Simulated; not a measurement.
**GaN: response to strain**

Aim: deform GaN (xy engineering shear strain of +1 %) and compute stress, forces and field gradients with LAPW, PAW and all-electron datasets made for the crystal.

Computed with an electronic-structure code (DFT PBE, scalar-relativistic, unless a step's input says otherwise).

### Step 1. The structure to begin with

The structure is cubic, space group Fm-3m (No. 225). The conventional cell has a = 3.985 Å, b = 3.985 Å, c = 3.985 Å, α = 90.00°, β = 90.00°, γ = 90.00°. Ga (site symmetry m-3m) has 6 N at 1.99 Å in its first shell of neighbours. N (site symmetry m-3m) is surrounded by 6 Ga at 1.99 Å.

Coordinates:

```cif
data_structure
_symmetry_space_group_name_H-M 'Fm-3m'
_symmetry_Int_Tables_number 225
_cell_length_a 3.9850
_cell_length_b 3.9850
_cell_length_c 3.9850
_cell_angle_alpha 90.000
_cell_angle_beta 90.000
_cell_angle_gamma 90.000
_cell_volume 63.28
loop_
_atom_site_label
_atom_site_type_symbol
_atom_site_symmetry_multiplicity
_atom_site_Wyckoff_symbol
_atom_site_fract_x
_atom_site_fract_y
_atom_site_fract_z
_atom_site_occupancy
Ga1 Ga 4 b 0.50000 0.00000 0.00000 1
N1 N 4 a 0.00000 0.00000 0.00000 1
```

The file gives the conventional cell by its symmetry; the runs use the cell typed in the input.

Atoms are numbered in the order of the input: Ga1, N2.

### Step 2. The deformed structure

Space group Fm-3m before, Immm after.

### Step 3. All-electron LAPW

File input.yaml:

```yaml
crystal:
  lattice:
    - [0.0099625, 1.9925, 1.9925]
    - [1.9925, 0.0099625, 1.9925]
    - [2.0024625, 2.0024625, 0.0]
  atoms:
    - { symbol: Ga, position: [0.5, 0.5, 0.5] }
    - { symbol: "N", position: [0.0, 0.0, 0.0] }
kpoints:
  mp_grid: { grid: [13, 13, 13] }
scf:
  occupations: { method: fermi_dirac, width: 0.02 }
hamiltonian:
  xc: pbe
  pseudopotentials: { kind: all_electron, lapw: { basis_error: 0.001 } }
output:
  forces: true
  stress: true
  eigenvalues: true
```

Started as:

```console
dft run input.yaml --threads 1 --pin off --max-ram 2048MiB --backend cpu --events-out ev --progress --plain --runs-dir out
```

Log (excerpt; [...] marks lines left out):

```text
LAPW: plane waves up to 10.288 Å⁻¹, error target 1.0e-3 eV per atom; small_component_spin mean_spin; N in spheres of 0.877 Å, 7 of its electrons in bands, Dirac shells []; Ga in spheres of 1.115 Å, 21 of its electrons in bands, Dirac shells []
[...]
Pseudopotentials: kind: all_electron
Pseudopotential: Ga, LAPW, valence charge 21, Koelling and Harmon's equation, gaussian nucleus
Pseudopotential: N, LAPW, valence charge 7, Koelling and Harmon's equation, gaussian nucleus
Functional definition: PBE
[...]
Crystal: 2 atoms, lattice volume = 15.820 Å³
Basis set: ecut = 403.23541019260966 eV, 283 PW (Γ), exchange–correlation at level 2
Bands: 18, of which v1, the nominal top of the filled ones, is band 14 counted from 1 (13 counted from 0)
Symmetry: 8 space group operations
Space group: Immm (ITA 71), of the structure as read, at distance tolerance 2.5e-5 Å
k-points: 343 of 2197
[...]
SCF iter   1: F=—  HF=-54391.335807 eV  |F-HF|=—  |Δ(HF+E_count)|=         —  Δρ=1.62e-1  dr2=4.27e0  ethr=1.52e-2  ⟨swp⟩=2.0  Hψ=39983  notcnv=0
[...]
the basis was enlarged: its passes take 151.3 KiB over the memory plan, 1 of 1 planned eigensolver slots
[...]
SCF iter   7: F=-54389.272040 eV  HF=-54389.272040 eV  |F-HF|=8.15e-10  |Δ(HF+E_count)|=   6.89e-7  Δρ=1.07e-5  dr2=8.12e-9  ethr=3.43e-9  ⟨swp⟩=3.0  Hψ=18249  notcnv=0
[...]
SCF converged after 7 iterations
Free energy (F): -54389.272040 eV
[...]
E sigma→0 (E₀):  -54389.272040 eV
Fermi energy:    20.119966 eV
[...]
--- Forces (eV/Å), atoms counted from 1 ---
  atom   1  Ga     0.00000000     0.00000000     0.00000000
  atom   2  N      0.00000000     0.00000000     0.00000000
[...]
--- Stress (GPa, compression-positive) ---
       69.106340      -2.651367       0.000000
       -2.651367      69.106340      -0.000000
        0.000000      -0.000000      69.062179
  P = ⅓ Tr σ = 69.0916 GPa (690.916 kbar)
--- Band table (eV; the first three rows and the last of 343) ---
  k-point 0: bands = ["-355.7461", "-123.5860", "-74.3423", "-74.3388", "-74.3355", "-0.0943", "5.0070", "5.0105", "5.0164", "5.1616", "5.1622", "18.3154", "18.3892", "18.4652", "23.5986", "34.6100", "34.7785", "34.9423"]
[...]
```

Wall time 40 s (1 thread of AMD EPYC 7R43 (Zen 3), shared host); peak memory 0.79 GiB.

In short: pressure 69.09 GPa; gap on the k mesh 1.88 eV (an odd mesh misses the zone boundary).

### Step 4. PAW with frozen cores

input.yaml, as its differences from that of step 3:

```diff
@@ -14,3 +14,3 @@
   xc: pbe
-  pseudopotentials: { kind: all_electron, lapw: { basis_error: 0.001 } }
+  pseudopotentials: { kind: paw }
 output:
@@ -19 +19,2 @@
   eigenvalues: true
+  efg: { contact_densities: true }
```

Started as:

```console
dft run input.yaml --threads 1 --pin off --max-ram 2048MiB --backend cpu --events-out ev --progress --plain --runs-dir out
```

Log (excerpt; [...] marks lines left out):

```text
[...]
Pseudopotentials: kind: paw
Pseudopotential: Ga, paw, valence charge 13, recommended cutoff 420 eV (normal)
Pseudopotential: N, paw, valence charge 5, recommended cutoff 420 eV (normal)
[... 1 set-up line as earlier in the session ...]
[...]
Crystal: 2 atoms, lattice volume = 15.820 Å³
Basis set: ecut = 420 eV, 331 PW (Γ), exchange–correlation on 40×40×40 points (8 copies of the dense FFT grid, shifted against one another)
Bands: 13, of which v1, the nominal top of the filled ones, is band 9 counted from 1 (8 counted from 0)
[... 2 set-up lines as earlier in the session ...]
k-points: 343 of 2197
[...]
SCF iter   1: F=—  HF=-4166.316321 eV  |F-HF|=—  |Δ(HF+E_count)|=         —  Δρ=3.35e-3  dr2=1.28e-3  ethr=1.77e-3  ⟨swp⟩=4.7  Hψ=23044  notcnv=0
[...]
Fermi energy:    17.577188 eV
[...]
--- Forces (eV/Å), atoms counted from 1 ---
  atom   1  Ga     0.00000000     0.00000000    -0.00000000
  atom   2  N      0.00000000     0.00000000     0.00000000
[...]
--- Stress (GPa, compression-positive) ---
       69.133793      -2.651701       0.000000
       -2.651701      69.133793      -0.000000
        0.000000      -0.000000      69.089910
  P = ⅓ Tr σ = 69.1192 GPa (691.192 kbar)
--- PAW observables at the nuclei: V_zz in 10²¹ V/m², potentials from the cell's mean, atoms counted from 1 ---
  atom   1  Ga V_zz =    +0.169644   η = 0.9721   by run symmetry: allowed
            electrostatic potential = -4141.822056 V   contact ρ = 187389.155547 e/Å³
  atom   2  N  V_zz =    -0.241132   η = 0.9841   by run symmetry: allowed
            electrostatic potential = -526.087566 V   contact ρ = 1413.813792 e/Å³
--- Band table (eV; the first three rows and the last of 343) ---
  k-point 0: bands = ["-2.6370", "2.4879", "2.4911", "2.4968", "2.6413", "2.6421", "15.7681", "15.8419", "15.9178", "21.0289", "32.0807", "32.2490", "32.4127"]
[...]
```

It took 5.3 s on 1 thread of AMD EPYC 7R43 (Zen 3), shared host; peak memory 0.46 GiB.

This run gives: pressure 69.12 GPa; gap on the k mesh 1.88 eV (an odd mesh misses the zone boundary); Vzz Ga1 0.17 (η = 0.97), N2 -0.24 (η = 0.98) (10²¹ V/m²).

### Step 5. Datasets made for this crystal

input.yaml, as its differences from that of step 4:

```diff
@@ -14,3 +14,3 @@
   xc: pbe
-  pseudopotentials: { kind: paw }
+  pseudopotentials: { kind: all_electron, datasets: crystal }
 output:
```

Started as:

```console
dft run input.yaml --threads 1 --pin off --max-ram 2048MiB --backend cpu --events-out ev --progress --plain --runs-dir out
```

Log (excerpt; [...] marks lines left out):

```text
[...]
[... 1 set-up line as earlier in the session ...]
Pseudopotential: Ga, paw, valence charge 21, recommended cutoff 460 eV (normal), Koelling and Harmon's equation, gaussian nucleus
Pseudopotential: N, paw, valence charge 5, recommended cutoff 460 eV (normal), Koelling and Harmon's equation, gaussian nucleus
[... 1 set-up line as earlier in the session ...]
[...]
Crystal: 2 atoms, lattice volume = 15.820 Å³
Basis set: ecut = 460 eV, 339 PW (Γ), exchange–correlation on 40×40×40 points (8 copies of the dense FFT grid, shifted against one another)
Bands: 13, of which v1, the nominal top of the filled ones, is band 9 counted from 1 (8 counted from 0)
[... 2 set-up lines as earlier in the session ...]
k-points: 343 of 2197
[...]
  atom   1  Ga     0.00000000     0.00000000     0.00000000
  atom   2  N      0.00000000     0.00000000     0.00000000
[...]
--- Stress (GPa, compression-positive) ---
       69.100199      -2.651424       0.000000
       -2.651424      69.100199      -0.000000
        0.000000      -0.000000      69.056318
  P = ⅓ Tr σ = 69.0856 GPa (690.856 kbar)
  It holds what live shells' own plane waves past their cutoff add
--- PAW observables at the nuclei: V_zz in 10²¹ V/m², potentials from the cell's mean, atoms counted from 1 ---
  atom   1  Ga V_zz =    +0.166847   η = 0.9702   by run symmetry: allowed
            electrostatic potential = -4141.512704 V   contact ρ = 187458.763382 e/Å³
  atom   2  N  V_zz =    -0.237453   η = 0.9851   by run symmetry: allowed
            electrostatic potential = -526.084912 V   contact ρ = 1414.055353 e/Å³
--- Band table (eV; the first three rows and the last of 343) ---
  k-point 0: bands = ["-0.0943", "5.0071", "5.0106", "5.0165", "5.1615", "5.1622", "18.3153", "18.3891", "18.4651", "23.5987", "34.6101"]
[...]
```

It took 28 s on 1 thread of AMD EPYC 7R43 (Zen 3), shared host; peak memory 0.82 GiB.

In short: pressure 69.09 GPa; gap on the k mesh 1.88 eV (an odd mesh misses the zone boundary); Vzz Ga1 0.17 (η = 0.97), N2 -0.24 (η = 0.99) (10²¹ V/m²).

### Step 6. Stress and forces compared

Stress (GPa, compression positive):

```tsv
method	xx	yy	zz	yz	xz	xy
LAPW	69.11	69.11	69.06	0.00	0.00	-2.65
PAW	69.13	69.13	69.09	0.00	0.00	-2.65
crystal datasets	69.10	69.10	69.06	0.00	0.00	-2.65
```

```
          method  pressure (GPa)  gap on the k mesh (eV)  Vzz Ga1 (10²¹ V/m²)  Vzz N2 (10²¹ V/m²)  SCF cycles, by the record's count   time
            LAPW           69.09                    1.88                    –                   –                                  7   40 s
             PAW           69.12                    1.88                 0.17               -0.24                                  6  5.3 s
crystal datasets           69.09                    1.88                 0.17               -0.24                                  8   28 s
```

### Step 7. Results

| quantity | value |
| --- | --- |
| pressure | LAPW 69.09, PAW 69.12, crystal datasets 69.09 GPa |
| largest shear or deviatoric stress (LAPW) | 2.65 GPa |

**Reading.** The largest part of the stress beyond the pressure is 2.65 GPa in size, in the xy component; the atoms are carried along and not relaxed. No run of the undeformed cell stands beside it, so pressure and stress hold what the given cell had before the change, as far as its symmetry allows. PAW: stress within 0.03 GPa of LAPW. Crystal datasets: stress within 0.01 GPa of LAPW.
